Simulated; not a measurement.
# WC: single points about a listed cell, part 2 of 2

Aim: see how energy, forces, stress and gap of WC answer to moves of single atoms, random distortions, further strains and shifts, distortions that keep the symmetry, other functionals. Nothing is relaxed unless a step says so.

DFT PBE, scalar-relativistic, plane waves, PAW.

## (7) Random moves and strain, cell strained

Against the listed cell: strain xx, yy, zz, yz, xz, xy = +2.0, +1.8, +2.7, +2.0, +0.3, +0.0 %; atoms moved by 0.10 Å root mean square, at most 0.10 Å.

File input.yaml:

```yaml
crystal:
  lattice:
    - [2.9588305199, -0.0003770652, 0.0082954341]
    - [-1.479741808, 2.5562558013, 0.0460904415]
    - [0.00809094, 0.05658, 2.90461917]
  atoms:
    - { symbol: W, position: [0.0066776285, 0.008252691, 0.0344821492] }
    - { symbol: C, position: [0.6599890382, 0.3250806423, 0.4655178508] }
basis:
  ecutwfc: 420
kpoints:
  mp_grid: { grid: [14, 14, 12] }
hamiltonian:
  xc: pbe
scf:
  occupations: { method: gaussian, width: 0.1 }
output:
  forces: true
  stress: true
  eigenvalues: true
```

Run with:

```console
$ dft run input.yaml --threads 1 --pin off --max-ram 1331MiB --backend cpu --events-out ev --progress --plain --runs-dir out
```

Standard output:

```text
Warning: RAYON_NUM_THREADS=1 ignored (pool sized by the plan → 1); use --threads N
Engine: dft, x86_64-unknown-linux-gnu
Pseudopotentials: kind: paw
Pseudopotential: W, paw, valence charge 14, recommended cutoff 420 eV (normal), W.paw
Pseudopotential: C, paw, valence charge 4, recommended cutoff 420 eV (normal), C.paw
Functional definition: PBE
  parameter kappa = 0.804
  parameter beta = 0.06672455060314922
  exchange = pbe_x(kappa = kappa, mu = beta*pi^2/3)
  correlation = pbe_c(beta = beta)
Crystal: 2 atoms, lattice volume = 21.959 Å³
Basis set: ecut = 420 eV, 405 PW (Γ), exchange–correlation on 40×40×40 points (8 copies of the dense FFT grid, shifted against one another)
Bands: 13, of which v1, the nominal top of the filled ones, is band 9 counted from 1 (8 counted from 0)
Symmetry: 1 space group operations
Space group: P1 (ITA 1), of the structure as read, at distance tolerance 2.8e-5 Å
k-points: 1180 of 2352 (time reversal used)
Non-local potential: W, projectors of the file, l = 0: 3, l = 1: 2, l = 2: 2, l = 3: 1
Non-local potential: C, projectors of the file, l = 0: 2, l = 1: 2, l = 2: 1
PAW form: soft (Blöchl's): semilocal exchange-correlation on the pseudo side does not see the compensation charge
PAW one-centre angular grid: W, 590 points (default); XC on 64 Gauss nodes
PAW one-centre angular grid: C, 110 points (default); XC on 64 Gauss nodes
Initial density: superposition of atomic densities (neutral atoms: chi_scale 0, normalization atom), corrected by the library's trained network
Initial wavefunctions: pseudopotential atomic-orbital guess
Functional: x = pbe(κ = 0.804, μ = 0.2195149727645171), c = pbe(β = 0.06672455060314922)
SCF iter   1: F=—  HF=-10635.764241 eV  |F-HF|=—  |Δ(HF+E_count)|=         —  Δρ=6.84e-3  dr2=2.71e-3  ethr=1.77e-3  ⟨swp⟩=5.0  Hψ=74454  notcnv=0
preconditioner: auto → none  [metal: Δε(μ)=0.006 eV  Ē_g=9.622 eV  σ=0.100 eV  W_gap=0.03  n_scr=8 (ndim 8)  ℏωp=25.1 eV  f_vac=0.000  D(μ)=0.34/eV (n_scr^D=0)  sad-step TF]
SCF iter   2: F=—  HF=-10635.766483 eV  |F-HF|=—  |Δ(HF+E_count)|=   2.24e-3  Δρ=4.02e-3  dr2=9.86e-4  ethr=1.50e-5  ⟨swp⟩=2.0  Hψ=28918  notcnv=0
SCF iter   3: F=—  HF=-10635.767362 eV  |F-HF|=—  |Δ(HF+E_count)|=   8.79e-4  Δρ=3.63e-4  dr2=3.49e-5  ethr=5.48e-6  ⟨swp⟩=2.4  Hψ=23352  notcnv=0
SCF iter   4: F=—  HF=-10635.767353 eV  |F-HF|=—  |Δ(HF+E_count)|=   9.25e-6  Δρ=1.08e-4  dr2=1.72e-6  ethr=1.94e-7  ⟨swp⟩=2.6  Hψ=23159  notcnv=0
SCF iter   5: F=—  HF=-10635.767354 eV  |F-HF|=—  |Δ(HF+E_count)|=   7.31e-7  Δρ=2.50e-5  dr2=1.26e-7  ethr=9.53e-9  ⟨swp⟩=2.0  Hψ=21597  notcnv=0
SCF iter   6: F=-10635.767354 eV  HF=-10635.767354 eV  |F-HF|=2.54e-9  |Δ(HF+E_count)|=   4.37e-8  Δρ=6.27e-6  dr2=6.49e-9  ethr=5.56e-10  ⟨swp⟩=4.6  Hψ=52411  notcnv=0
SCF 1 converged in 6 iterations: F = -10635.767354 eV  dr2 = 6.49e-9
SCF converged after 6 iterations
Free energy (F): -10635.767354 eV
Harris-Foulkes:  -10635.767354 eV  (|F-HF|=2.54e-9)
Internal energy: -10635.765668 eV  (E = F + TS)
E sigma→0 (E₀):  -10635.766511 eV
Entropy (-TS):   -0.001686 eV (-0.843 meV/atom)
Fermi energy:    19.349122 eV
--- Per-component energies (eV) ---
  E_band       = -80.499707
  E_kinetic    = 538.478334
  E_local      = -715.835659  (includes V_loc(G=0)·N_el)
  E_nonlocal   = 25.620600
  E_hartree    = 250.441883
  E_xc         = -315.326298
  E_vxc        = -298.817362  (∫ρ·V_xc dr)
  E_paw        = -8660.965934  (= ΣΔE_a)
  E_vpaw       = -130.827953  (= ΣTr[D̂ρ^β])
  E_aug_tail   = -0.000061  (compensation charges beyond the density's cutoff)
  E_ewald      = -1758.178534
  E_smearing   = -0.001686  (= −TS)
  E_closure    = 0.000000  (closes the sum)
  Σ components = -10635.767354   (vs F -10635.767354, Δ=0.00e0)
--- Forces (eV/Å), atoms counted from 1 ---
  atom   1  W     -0.17112733    -0.20471999    -2.21971748
  atom   2  C      0.17112803     0.20472605     2.21966711
  max |Σ_I F_I| component: 5.04e-5 eV/Å
--- Stress (GPa, compression-positive) ---
       -7.668810       0.320619      -0.579147
        0.320619      -4.058259      -6.707327
       -0.579147      -6.707327      -9.711161
  P = ⅓ Tr σ = -7.1461 GPa (-71.461 kbar)
--- Band table (eV; the first three rows and the last of 1180) ---
  k-point 0: bands = ["-54.6977", "-18.7452", "-18.6561", "-18.6441", "5.2749", "14.8433", "15.9477", "16.0318", "19.9284", "21.9574", "22.0901", "24.6680", "25.2499"]
  k-point 1: bands = ["-54.6957", "-18.7855", "-18.6530", "-18.6406", "5.4266", "14.7607", "16.0152", "16.0865", "19.8767", "21.5938", "21.6459", "24.9869", "25.3386"]
  k-point 2: bands = ["-54.6903", "-18.8949", "-18.6443", "-18.6310", "5.8642", "14.4102", "16.2102", "16.2389", "19.9545", "20.7131", "20.8994", "25.3540", "25.4099"]
  k-point 1179: bands = ["-54.6224", "-19.2537", "-19.1864", "-18.7530", "8.3046", "12.9985", "15.2478", "15.4170", "19.4971", "23.2960", "24.1210", "25.2292", "27.7241"]
```

Run time: 59 s. Hardware: 1 thread of an x86-64 CPU, shared host; peak memory 0.7 GiB.

Sizes of the forces (eV/Å): W1 2.24, C2 2.24.

## (8) A change within the space group

Against the listed cell: strain xx, yy, zz, yz, xz, xy = -0.9, -0.9, +0.6, +0.0, +0.0, +0.0 %.

File input.yaml:

```yaml
crystal:
  lattice:
    - [2.8745709532, 0.0, 0.0]
    - [-1.4372854766, 2.4894514704, 0.0]
    - [0.0, 0.0, 2.84614374]
  atoms:
    - { symbol: W, position: [0.0, 0.0, 0.0] }
    - { symbol: C, position: [0.6666666667, 0.3333333333, 0.5] }
basis:
  ecutwfc: 420
kpoints:
  mp_grid: { grid: [18, 18, 14] }
hamiltonian:
  xc: pbe
scf:
  occupations: { method: gaussian, width: 0.1 }
output:
  forces: true
  stress: true
  eigenvalues: true
  populations: true
```

Run with:

```console
$ dft run input.yaml --threads 1 --pin off --max-ram 1331MiB --backend cpu --events-out ev --progress --plain --runs-dir out
```

Standard output, cut to the lines that bear on the results:

```text
Warning: RAYON_NUM_THREADS=1 ignored (pool sized by the plan → 1); use --threads N
[...]
[... 4 set-up lines as earlier in the session ...]
[...]
Crystal: 2 atoms, lattice volume = 20.367 Å³
Basis set: ecut = 420 eV, 405 PW (Γ), exchange–correlation on 40×40×40 points (8 copies of the dense FFT grid, shifted against one another)
Bands: 13, of which v1, the nominal top of the filled ones, is band 9 counted from 1 (8 counted from 0)
[... 1 set-up line as earlier in the session ...]
Space group: P-6m2 (ITA 187), of the structure as read, at distance tolerance 2.7e-5 Å
k-points: 296 of 4536 (time reversal used)
[...]
SCF converged after 6 iterations
Free energy (F): -10636.026581 eV
[...]
E sigma→0 (E₀):  -10636.025995 eV
Entropy (-TS):   -0.001173 eV (-0.586 meV/atom)
Fermi energy:    21.021345 eV
[...]
--- Forces (eV/Å), atoms counted from 1 ---
  atom   1  W     -0.00000000    -0.00000000     0.00000000
  atom   2  C     -0.00000000    -0.00000000     0.00000000
[...]
--- Stress (GPa, compression-positive) ---
       16.351558       0.000000      -0.000000
        0.000000      16.351558       0.000000
       -0.000000       0.000000       6.259567
  P = ⅓ Tr σ = 12.9876 GPa (129.876 kbar)
--- Band table (eV; the first three rows and the last of 296) ---
  k-point 0: bands = ["-52.8654", "-16.9125", "-16.7497", "-16.7497", "6.4501", "16.5894", "17.7166", "17.7166", "20.9798", "24.3270", "24.3270", "26.6877", "26.6877"]
[...]
--- Löwdin populations: 2 sites ---
  site symbol       q [e]
     0      W     13.2000
     1      C      4.7195
  spilling = 0.004473 (of n_electrons = 18.000000)
```

Run time: 19 s. Hardware: 1 thread of an x86-64 CPU, shared host; peak memory 0.39 GiB.

Per atom:

```tsv
atom	Löwdin electrons
W1	13.20
C2	4.72
```

## (9) A change within the space group


input.yaml, as its differences from that of step 8:

```diff
@@ -2,5 +2,5 @@
   lattice:
-    - [2.8745709532, 0.0, 0.0]
-    - [-1.4372854766, 2.4894514704, 0.0]
-    - [0.0, 0.0, 2.84614374]
+    - [2.8788927003, 0.0, 0.0]
+    - [-1.4394463502, 2.4931942132, 0.0]
+    - [0.0, 0.0, 2.97766395]
   atoms:
@@ -20,2 +20 @@
   eigenvalues: true
-  populations: true
```

Run with:

```console
$ dft run input.yaml --threads 1 --pin off --max-ram 1331MiB --backend cpu --events-out ev --progress --plain --runs-dir out
```

Standard output, cut to the lines that bear on the results:

```text
Warning: RAYON_NUM_THREADS=1 ignored (pool sized by the plan → 1); use --threads N
[...]
[... 4 set-up lines as earlier in the session ...]
[...]
Crystal: 2 atoms, lattice volume = 21.373 Å³
Basis set: ecut = 420 eV, 405 PW (Γ), exchange–correlation on 40×40×40 points (8 copies of the dense FFT grid, shifted against one another)
Bands: 13, of which v1, the nominal top of the filled ones, is band 9 counted from 1 (8 counted from 0)
[... 2 set-up lines as earlier in the session ...]
k-points: 296 of 4536 (time reversal used)
[...]
SCF iter   1: F=—  HF=-10635.938487 eV  |F-HF|=—  |Δ(HF+E_count)|=         —  Δρ=7.25e-3  dr2=3.39e-3  ethr=1.77e-3  ⟨swp⟩=5.1  Hψ=18806  notcnv=0
[...]
SCF iter   6: F=-10635.941816 eV  HF=-10635.941816 eV  |F-HF|=1.05e-9  |Δ(HF+E_count)|=   1.84e-8  Δρ=3.07e-6  dr2=1.71e-9  ethr=3.06e-10  ⟨swp⟩=2.0  Hψ=13922  notcnv=0
[...]
SCF converged after 6 iterations
Free energy (F): -10635.941816 eV
[...]
E sigma→0 (E₀):  -10635.941226 eV
Entropy (-TS):   -0.001180 eV (-0.590 meV/atom)
Fermi energy:    19.864095 eV
[...]
--- Forces (eV/Å), atoms counted from 1 ---
  atom   1  W      0.00000000    -0.00000000     0.00000000
  atom   2  C      0.00000000    -0.00000000    -0.00000000
[...]
--- Stress (GPa, compression-positive) ---
        6.696955       0.000000      -0.000000
        0.000000       6.696955      -0.000000
       -0.000000      -0.000000     -34.387495
  P = ⅓ Tr σ = -6.9979 GPa (-69.979 kbar)
--- Band table (eV; the first three rows and the last of 296) ---
  k-point 0: bands = ["-54.1146", "-18.2378", "-17.9584", "-17.9584", "5.7007", "15.6092", "17.0687", "17.0687", "19.4317", "22.9171", "22.9171", "25.1118", "25.1118"]
[...]
```

It took 14 s on 1 thread of an x86-64 CPU, shared host; peak memory 0.4 GiB.

## (10) All points side by side

What follows sums up all 2 parts.

| step | case | energy (meV/atom) | pressure (GPa) | largest force (eV/Å) | gap on the mesh (eV) |
| --- | --- | --- | --- | --- | --- |
| 2 | functional and cell changed: r2SCAN | n/a | -35.8 | 0.00 | 0.00 |
| 3 | a change within the space group | +0.0 | -30.6 | 0.00 | 0.00 |
| 4 | a distortion of lower symmetry | -134.4 | -6.4 | 1.22 | 0.00 |
| 5 | functional and cell changed: r2SCAN | n/a | -12.8 | 0.00 | 0.00 |
| 6 | one atom moved | -144.7* | 13.5 | 2.28 | 0.00 |
| 7 | random moves and strain, cell strained | -88.3* | -7.1 | 2.24 | 0.00 |
| 8 | a change within the space group | -218.1 | 13.0 | 0.00 | 0.00 |
| 9 | a change within the space group | -175.7 | -7.0 | 0.00 | 0.00 |

Energies are counted from step 3, with the smearing taken to zero; a star marks another k mesh, which can shift energies by itself, so starred rows don't rank against the others. Other atoms or functionals have another zero of energy (n/a). A gap of 0.00 means none on the mesh at this level.

In words: Among the distorted cells of the listed formula and level the largest force, 2.28 eV/Å, comes in step 6, shared by 2 atoms. The distorted cells of the listed formula and level show no gap on the mesh. Spin-orbit coupling is left out for W.
